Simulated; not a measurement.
# CO on a Mo(110) slab cut from the Im-3m phase: a line through a two-coordinate scan, part 4 of 4

How does the energy of CO on a Mo(110) slab cut from the Im-3m phase (12 atoms of substrate and one adsorbate in a 2 × 2 cell) vary with height of C13 above the plane of Mo9, at tilt of the C13-O14 axis from the surface normal = 0°?

DFT PBE, scalar-relativistic, plane waves, PAW.

## Step 8: The run at (0°, 3.05 Å)

The COD entry's cell or inner coordinates are ideal or old and differ from later refinements, so a difference from it is no clean test against experiment.

Input file input.yaml:

```yaml
crystal:
  lattice:
    - [5.4740406976, 0.0, 0.0]
    - [-1.8246802325, 5.1609750636, 0.0]
    - [0.0, 0.0, 22.3082144184]
  atoms:
    - { symbol: Mo, position: [0.25, 0.25, 0.1793061482] }
    - { symbol: Mo, position: [0.25, 0.75, 0.1793061482] }
    - { symbol: Mo, position: [0.75, 0.25, 0.1793061482] }
    - { symbol: Mo, position: [0.75, 0.75, 0.1793061482] }
    - { symbol: Mo, position: [0.0, 0.0, 0.2758696768] }
    - { symbol: Mo, position: [0.0, 0.5, 0.2758696768] }
    - { symbol: Mo, position: [0.5, 0.0, 0.2758696768] }
    - { symbol: Mo, position: [0.5, 0.5, 0.2758696768] }
    - { symbol: Mo, position: [0.25, 0.25, 0.3724284814] }
    - { symbol: Mo, position: [0.25, 0.75, 0.3724284814] }
    - { symbol: Mo, position: [0.75, 0.25, 0.3724284814] }
    - { symbol: Mo, position: [0.75, 0.75, 0.3724284814] }
    - { symbol: C, position: [0.75, 0.75, 0.5091494194] }
    - { symbol: O, position: [0.75, 0.75, 0.5611482023] }
basis:
  ecutwfc: 420
kpoints:
  mp_grid: { grid: [5, 5, 1] }
hamiltonian:
  xc: pbe
scf:
  occupations: { method: gaussian, width: 0.1 }
output:
  forces: true
  eigenvalues: true
efield:
  axis: 3
  dipole_correction: true
  ramp_width: 0.04
```

Command:

```sh
$ dft run input.yaml --threads 4 --pin off --max-ram 12288MiB --backend cpu --events-out ev --progress --plain --runs-dir out
```

The program printed:

```text
Warning: RAYON_NUM_THREADS=4 ignored (pool sized by the plan → 4); use --threads N
Engine: dft, x86_64-unknown-linux-gnu
Pseudopotentials: kind: paw
Pseudopotential: Mo, paw, valence charge 14, recommended cutoff 420 eV (normal), Mo.paw
Pseudopotential: C, paw, valence charge 4, recommended cutoff 420 eV (normal), C.paw
Pseudopotential: O, paw, valence charge 6, recommended cutoff 420 eV (normal), O.paw
Functional definition: PBE
  parameter kappa = 0.804
  parameter beta = 0.06672455060314922
  exchange = pbe_x(kappa = kappa, mu = beta*pi^2/3)
  correlation = pbe_c(beta = beta)
Crystal: 14 atoms, lattice volume = 630.238 Å³
Basis set: ecut = 420 eV, 12303 PW (Γ), exchange–correlation on 80×80×300 points (8 copies of the dense FFT grid, shifted against one another)
Bands: 107, of which v1, the nominal top of the filled ones, is band 89 counted from 1 (88 counted from 0)
Symmetry: 4 space group operations
Space group: Cmm2 (ITA 35), of the structure as read, at distance tolerance 8.6e-5 Å
k-points: 9 of 25
Non-local potential: Mo, projectors of the file, l = 0: 3, l = 1: 2, l = 2: 2, l = 3: 1
Non-local potential: C, projectors of the file, l = 0: 2, l = 1: 2, l = 2: 1
Non-local potential: O, projectors of the file, l = 0: 2, l = 1: 2, l = 2: 1
PAW form: soft (Blöchl's): semilocal exchange-correlation on the pseudo side does not see the compensation charge
PAW one-centre angular grid: Mo, 590 points (default); XC on 64 Gauss nodes
PAW one-centre angular grid: C, 110 points (default); XC on 64 Gauss nodes
PAW one-centre angular grid: O, 110 points (default); XC on 64 Gauss nodes
Initial density: superposition of atomic densities (neutral atoms: chi_scale 0, normalization atom), corrected by the library's trained network
Initial wavefunctions: pseudopotential atomic-orbital guess
Functional: x = pbe(κ = 0.804, μ = 0.2195149727645171), c = pbe(β = 0.06672455060314922)
SCF iter   1: F=—  HF=-60278.835624 eV  |F-HF|=—  |Δ(HF+E_count)|=         —  Δρ=4.86e-3  dr2=3.23e-1  ethr=1.77e-3  p=-0.108 e·Å  D=-3.11e-2 V/Å  ΔV_dip=0.69 eV  dr2_dipole=2.81e-2  V_vac-E_F(+/−)=5.50/4.80 eV  ⟨swp⟩=8.8  Hψ=4249  notcnv=0
efield: sawtooth ramp at fractional position 0.8502 (placed from the atoms, in the widest stretch of the axis that holds none; the zero of the levels goes with the place), width 0.0400; the density the first Hamiltonian is built on has a dipole p = -0.108 e·Å; the dipole correction subtracts the counter field D = -3.11e-2 V/Å, which shifts the + side's vacuum level by +0.69 eV against the − side's; the planar-averaged density in the ramp window peaks in size at 5.7e-5 e/Å³
preconditioner: auto → LDOS  [metal: Δε(μ)=0.023 eV  Ē_g=4.152 eV  σ=0.100 eV  W_gap=0.13  n_scr=106 (ndim 8)  ℏωp=13.2 eV  f_vac=0.577  D(μ)=11.74/eV (n_scr^D=66)  β→1.0]
SCF iter   2: F=—  HF=-60278.834097 eV  |F-HF|=—  |Δ(HF+E_count)|=   1.53e-3  Δρ=4.00e-3  dr2=2.24e-1  ethr=1.81e-4  p=0.058 e·Å  D=1.66e-2 V/Å  ΔV_dip=-0.37 eV  dr2_dipole=1.37e-2  V_vac-E_F(+/−)=4.37/4.74 eV  ⟨swp⟩=2.6  Hψ=1897  notcnv=0  defer=46
SCF iter   3: F=—  HF=-60278.811871 eV  |F-HF|=—  |Δ(HF+E_count)|=   2.22e-2  Δρ=1.74e-3  dr2=2.07e-2  ethr=1.26e-4  p=0.018 e·Å  D=5.07e-3 V/Å  ΔV_dip=-0.11 eV  dr2_dipole=2.33e-4  V_vac-E_F(+/−)=4.63/4.75 eV  ⟨swp⟩=2.8  Hψ=1266  notcnv=0  defer=46
SCF iter   4: F=—  HF=-60278.808827 eV  |F-HF|=—  |Δ(HF+E_count)|=   3.04e-3  Δρ=3.78e-4  dr2=1.30e-3  ethr=1.16e-5  p=0.027 e·Å  D=7.89e-3 V/Å  ΔV_dip=-0.18 eV  dr2_dipole=7.21e-5  V_vac-E_F(+/−)=4.56/4.74 eV  ⟨swp⟩=2.3  Hψ=1291  notcnv=0  defer=8
SCF iter   5: F=—  HF=-60278.808864 eV  |F-HF|=—  |Δ(HF+E_count)|=   3.66e-5  Δρ=1.14e-4  dr2=3.27e-4  ethr=7.28e-7  p=0.030 e·Å  D=8.52e-3 V/Å  ΔV_dip=-0.19 eV  dr2_dipole=3.22e-5  V_vac-E_F(+/−)=4.55/4.74 eV  ⟨swp⟩=2.6  Hψ=1318  notcnv=0  defer=8
SCF iter   6: F=—  HF=-60278.808888 eV  |F-HF|=—  |Δ(HF+E_count)|=   2.46e-5  Δρ=4.97e-5  dr2=4.26e-5  ethr=1.84e-7  p=0.031 e·Å  D=8.79e-3 V/Å  ΔV_dip=-0.20 eV  dr2_dipole=4.56e-6  V_vac-E_F(+/−)=4.54/4.74 eV  ⟨swp⟩=2.0  Hψ=1250  notcnv=0  defer=8
SCF iter   7: F=—  HF=-60278.809066 eV  |F-HF|=—  |Δ(HF+E_count)|=   1.78e-4  Δρ=1.78e-5  dr2=4.53e-6  ethr=2.39e-8  p=0.030 e·Å  D=8.75e-3 V/Å  ΔV_dip=-0.20 eV  dr2_dipole=1.12e-6  V_vac-E_F(+/−)=4.54/4.73 eV  ⟨swp⟩=2.0  Hψ=1257  notcnv=0  defer=8
SCF iter   8: F=—  HF=-60278.809069 eV  |F-HF|=—  |Δ(HF+E_count)|=   2.35e-6  Δρ=8.02e-6  dr2=7.51e-7  ethr=2.54e-9  p=0.030 e·Å  D=8.71e-3 V/Å  ΔV_dip=-0.19 eV  dr2_dipole=1.43e-8  V_vac-E_F(+/−)=4.54/4.73 eV  ⟨swp⟩=2.1  Hψ=1254  notcnv=0  defer=8
SCF iter   9: F=—  HF=-60278.809069 eV  |F-HF|=—  |Δ(HF+E_count)|=   2.67e-7  Δρ=3.46e-6  dr2=2.19e-7  ethr=4.22e-10  p=0.030 e·Å  D=8.70e-3 V/Å  ΔV_dip=-0.19 eV  dr2_dipole=1.52e-9  V_vac-E_F(+/−)=4.54/4.73 eV  ⟨swp⟩=2.6  Hψ=1262  notcnv=0  defer=8
SCF iter  10: F=-60278.809069 eV  HF=-60278.809069 eV  |F-HF|=2.23e-8  |Δ(HF+E_count)|=   9.39e-8  Δρ=1.02e-6  dr2=1.01e-8  ethr=5.62e-11  p=0.030 e·Å  D=8.69e-3 V/Å  ΔV_dip=-0.19 eV  dr2_dipole=2.46e-11  V_vac-E_F(+/−)=4.54/4.73 eV  ⟨swp⟩=22.0  Hψ=4385  notcnv=0
SCF 1 converged in 10 iterations: F = -60278.809069 eV  dr2 = 1.01e-8
SCF converged after 10 iterations
Free energy (F): -60278.809069 eV
Harris-Foulkes:  -60278.809069 eV  (|F-HF|=2.23e-8)
Internal energy: -60278.750051 eV  (E = F + TS)
E sigma→0 (E₀):  -60278.779560 eV
Entropy (-TS):   -0.059018 eV (-4.216 meV/atom)
Fermi energy:    3.460255 eV
Dipole field:    D = 0.008686 V/Å  (p = 0.030252 e·Å, saw-weighted, corrected)
Work function:   Φ+ = 4.5406 eV   Φ− = 4.7343 eV
Levels:          The Fermi level and band energies are counted from a zero that moves with the ramp; work functions are not
--- Per-component energies (eV) ---
  E_band       = -3653.457360
  E_kinetic    = 5527.021877
  E_local      = -180494.651117  (includes V_loc(G=0)·N_el)
  E_nonlocal   = 1799.139603
  E_hartree    = 87080.471422
  E_xc         = -2306.130854
  E_vxc        = -2877.613901  (∫ρ·V_xc dr)
  E_paw        = -38673.183028  (= ΣΔE_a)
  E_vpaw       = -1771.048642  (= ΣTr[D̂ρ^β])
  E_aug_tail   = 0.002940  (compensation charges beyond the density's cutoff)
  E_efield     = 0.000131  (sawtooth field / dipole correction)
  E_vefield    = 2.742242  (∫n·V_field dr)
  E_ewald      = 66788.578974
  E_smearing   = -0.059018  (= −TS)
  E_closure    = 0.000000  (closes the sum)
  Σ components = -60278.809069   (vs F -60278.809069, Δ=0.00e0)
--- Forces (eV/Å), atoms counted from 1 ---
  atom   1  Mo    -0.00000000    -0.00000000     0.02540695
  atom   2  Mo     0.00000000    -0.00000000    -0.05685083
  atom   3  Mo     0.00000000    -0.00000000    -0.05685083
  atom   4  Mo    -0.00000000     0.00000000     0.01841116
  atom   5  Mo     0.04867466     0.06883636    -0.01673343
  atom   6  Mo    -0.01058059     0.00748160     0.06787382
  atom   7  Mo     0.01058059    -0.00748160     0.06787382
  atom   8  Mo    -0.04867466    -0.06883636    -0.01673343
  atom   9  Mo     0.00000000     0.00000000    -0.10597632
  atom  10  Mo     0.00000000    -0.00000000    -0.19138403
  atom  11  Mo     0.00000000    -0.00000000    -0.19138403
  atom  12  Mo    -0.00000000     0.00000000     1.11386396
  atom  13  C     -0.00000000    -0.00000000     1.55228133
  atom  14  O      0.00000000    -0.00000000    -2.20979965
  max |Σ_I F_I| component: 1.53e-6 eV/Å
--- Band table (eV; the first three rows and the last of 9) ---
  k-point 0: bands = ["-57.7689", "-57.5969", "-57.5867", "-57.5285", "-57.4848", "-57.4351", "-57.3637", "-57.3547", "-57.3534", "-57.3496", "-57.2650", "-57.2380", "-32.4415", "-32.4355", "-32.4091", "-32.2917", "-32.2285", "-32.2251", "-32.0207", "-31.9634", "-31.9525", "-31.9508", "-31.9264", "-31.9132", "-31.6551", "-31.5366", "-31.5269", "-31.5141", "-31.5083", "-31.5072", "-31.4672", "-31.4653", "-31.4596", "-31.4427", "-31.3890", "-31.1668", "-31.1441", "-31.1407", "-31.1331", "-31.1065", "-31.0471", "-30.9974", "-30.9946", "-30.9466", "-30.9248", "-30.9198", "-30.8817", "-30.8786", "-21.0219", "-6.2955", "-3.7124", "-3.7072", "-2.9722", "-1.9136", "-1.6178", "-1.5336", "-1.3488", "-1.3476", "-1.3382", "-1.2559", "-1.1368", "-1.1212", "-1.0965", "-0.4013", "-0.0762", "-0.0733", "0.2887", "0.3772", "0.3778", "0.5465", "0.5511", "0.7023", "0.7239", "0.9823", "0.9844", "1.3240", "2.0528", "2.2276", "2.3317", "2.4603", "2.5004", "2.6284", "3.2278", "3.5046", "3.6664", "3.6708", "3.7351", "4.2771", "4.7440", "4.7502", "4.7967", "4.8042", "4.8999", "4.9421", "5.0485", "5.0657", "5.0827", "5.1411", "5.1657", "5.1800", "5.2833", "5.3230", "5.3566", "5.4099", "5.4876", "5.5409", "5.7657"]
  k-point 1: bands = ["-57.7529", "-57.6109", "-57.5850", "-57.5348", "-57.4730", "-57.4273", "-57.3697", "-57.3605", "-57.3488", "-57.3414", "-57.2734", "-57.2489", "-32.4079", "-32.3563", "-32.3541", "-32.2631", "-32.1986", "-32.1800", "-31.9928", "-31.9905", "-31.9404", "-31.9059", "-31.8711", "-31.8605", "-31.7203", "-31.6157", "-31.5893", "-31.5482", "-31.5064", "-31.4978", "-31.4702", "-31.4408", "-31.4109", "-31.3565", "-31.3477", "-31.2220", "-31.2167", "-31.1831", "-31.1570", "-31.1155", "-31.0696", "-31.0306", "-31.0170", "-30.9877", "-30.9853", "-30.9286", "-30.9191", "-30.9101", "-21.0219", "-6.2947", "-3.7171", "-3.7093", "-2.6688", "-1.8600", "-1.3488", "-1.2657", "-1.2401", "-1.1753", "-1.0685", "-0.9968", "-0.9610", "-0.9241", "-0.8707", "-0.1108", "-0.0855", "0.2593", "0.3635", "0.5251", "0.5800", "0.6191", "0.6364", "0.6412", "0.7555", "1.0679", "1.2036", "1.3655", "1.8061", "2.0072", "2.0171", "2.0696", "2.4119", "2.9254", "2.9915", "3.1004", "3.1623", "3.2762", "3.5958", "3.8837", "4.0857", "4.1962", "4.3096", "4.3685", "4.6958", "4.7048", "4.7900", "4.8265", "4.9624", "5.0234", "5.1087", "5.1455", "5.1887", "5.2359", "5.2863", "5.3537", "5.4341", "5.5651", "5.6311"]
  k-point 2: bands = ["-57.7104", "-57.6561", "-57.5704", "-57.5509", "-57.4432", "-57.4106", "-57.3948", "-57.3792", "-57.3279", "-57.3149", "-57.2935", "-57.2769", "-32.3304", "-32.2770", "-32.1915", "-32.1444", "-32.1349", "-32.1243", "-32.0367", "-32.0102", "-31.9435", "-31.8969", "-31.7938", "-31.7441", "-31.6759", "-31.6483", "-31.6277", "-31.5976", "-31.4663", "-31.4565", "-31.4538", "-31.4372", "-31.4079", "-31.3872", "-31.3390", "-31.3055", "-31.2902", "-31.2240", "-31.2100", "-31.1967", "-31.1891", "-31.1343", "-31.1077", "-31.1035", "-30.9679", "-30.9423", "-30.9368", "-30.9237", "-21.0218", "-6.2934", "-3.7274", "-3.7100", "-1.9985", "-1.7350", "-1.2638", "-0.7910", "-0.6421", "-0.6271", "-0.5940", "-0.5675", "-0.4771", "-0.4638", "-0.2965", "-0.1833", "0.4653", "0.4669", "0.4847", "0.5314", "0.6722", "0.7026", "0.7240", "0.7953", "0.8876", "1.2295", "1.3922", "1.4582", "1.6544", "1.7062", "1.8199", "1.9849", "2.2755", "2.5014", "2.5282", "2.6273", "2.6896", "2.7148", "2.8282", "3.2362", "3.3950", "3.6543", "3.7835", "3.8321", "4.0077", "4.0524", "4.3058", "4.5553", "4.6053", "4.6557", "4.6904", "4.7675", "4.9632", "4.9686", "5.1059", "5.1544", "5.1628", "5.2305", "5.2910"]
  k-point 8: bands = ["-57.6867", "-57.6120", "-57.5984", "-57.5882", "-57.4148", "-57.3784", "-57.3572", "-57.3544", "-57.3528", "-57.3492", "-57.3351", "-57.3048", "-32.1933", "-32.1865", "-32.1704", "-32.0637", "-32.0608", "-32.0567", "-32.0038", "-31.7964", "-31.7458", "-31.7424", "-31.6970", "-31.6427", "-31.6340", "-31.6093", "-31.6069", "-31.6017", "-31.5429", "-31.5343", "-31.4841", "-31.4797", "-31.4409", "-31.4392", "-31.3566", "-31.3227", "-31.3185", "-31.3045", "-31.2735", "-31.2399", "-31.2241", "-31.2223", "-31.2117", "-31.1313", "-31.1285", "-31.1098", "-31.1021", "-31.1014", "-21.0217", "-6.2921", "-3.7280", "-3.7207", "-1.8725", "-1.4565", "-0.8895", "-0.5892", "-0.5163", "-0.3318", "-0.3315", "-0.3032", "-0.0481", "-0.0452", "-0.0207", "0.4108", "0.4124", "0.5707", "0.7008", "0.7021", "0.9874", "1.0334", "1.0570", "1.2495", "1.4207", "1.6464", "1.7672", "1.8321", "1.8362", "1.9216", "1.9921", "1.9959", "2.3813", "2.4214", "2.5833", "2.6777", "2.7285", "2.7483", "2.9099", "3.0822", "3.1548", "3.1926", "3.1976", "3.3146", "3.3954", "3.5628", "3.5908", "3.8795", "4.1639", "4.2498", "4.3507", "4.3846", "4.3907", "4.4935", "4.5204", "4.7842", "4.8166", "4.8722", "5.4257"]
```

Run time: 11 s. Hardware: 4 threads of Intel Xeon Platinum 8488C (Sapphire Rapids), shared host; peak memory 1.8 GiB.

From the log: work function 4.54 eV (top face), 4.73 eV (bottom face); dipole along +c 0.030 e·Å per cell.

## Step 9: Point (0°, 3.55 Å)

Changes to input.yaml since step 8:

```diff
@@ -18,4 +18,4 @@
     - { symbol: Mo, position: [0.75, 0.75, 0.3724284814] }
-    - { symbol: C, position: [0.75, 0.75, 0.5091494194] }
-    - { symbol: O, position: [0.75, 0.75, 0.5611482023] }
+    - { symbol: C, position: [0.75, 0.75, 0.5315626879] }
+    - { symbol: O, position: [0.75, 0.75, 0.5835614709] }
 basis:
```

Command:

```sh
$ dft run input.yaml --threads 4 --pin off --max-ram 12288MiB --backend cpu --events-out ev --progress --plain --runs-dir out
```

The program printed (excerpt; [...] marks lines left out):

```text
[...]
SCF converged after 10 iterations
Free energy (F): -60278.647308 eV
[...]
E sigma→0 (E₀):  -60278.619851 eV
Entropy (-TS):   -0.054915 eV (-3.922 meV/atom)
Fermi energy:    3.458234 eV
Dipole field:    D = 0.010080 V/Å  (p = 0.035109 e·Å, saw-weighted, corrected)
Work function:   Φ+ = 4.5285 eV   Φ− = 4.7533 eV
[...]
  atom   2  Mo     0.00000000    -0.00000000    -0.02409063
  atom   3  Mo     0.00000000    -0.00000000    -0.02409063
  atom   4  Mo    -0.00000000     0.00000000     0.00689874
  atom   5  Mo     0.01542433     0.02181330     0.01319180
  atom   6  Mo    -0.00274208     0.00193895     0.02580019
  atom   7  Mo     0.00274208    -0.00193895     0.02580019
  atom   8  Mo    -0.01542433    -0.02181330     0.01319180
[...]
--- Band table (eV; the first three rows and the last of 9) ---
[...]
```

It took 13 s on 4 threads of Intel Xeon Platinum 8488C (Sapphire Rapids), shared host; peak memory 1.7 GiB.

This gives work function 4.53 eV (top face), 4.75 eV (bottom face); dipole along +c 0.035 e·Å per cell.

## Step 10: Results

This closing draws on all 4 parts.

```
height of C13 above the plane of Mo9 (Å)  step  energy (eV)  slope (eV per Å)  work function of the top face (eV)  dipole moment (e·Å)
                                    2.00     3         0.00             −0.49                                5.49               −0.127
                                    2.22     4         0.19              1.76                                5.17               −0.075
                                    2.44     5         0.63              2.08                                4.91               −0.032
                                    2.70     7         1.12              1.53                                4.69                0.005
                                    3.05     8         1.49              0.66                                4.54                0.030
                                    3.55     9         1.65              0.12                                4.53                0.035
```

Energies count from the lowest point of the line. Slopes come from the forces (and the stress, where the cell changes), not from differences of energies.

| run | outcome |
| --- | --- |
| step 6, run with mp_grid.grid [3, 3, 1] (against step 5) | -7.7 meV/atom; the largest force goes from 2.85 to 2.78 eV/Å |

In words: The lowest point computed is at the end of the line, 2.00 Å, but the slope there points inward, so the minimum lies between it and the next point. The highest point computed, at 3.55 Å, lies 1.65 eV above the lowest. This is one cut through a surface in two coordinates; it holds the lowest point sampled, which need not be a minimum. Spin polarisation is off in the runs that give these values; a magnetic solution could lie lower.
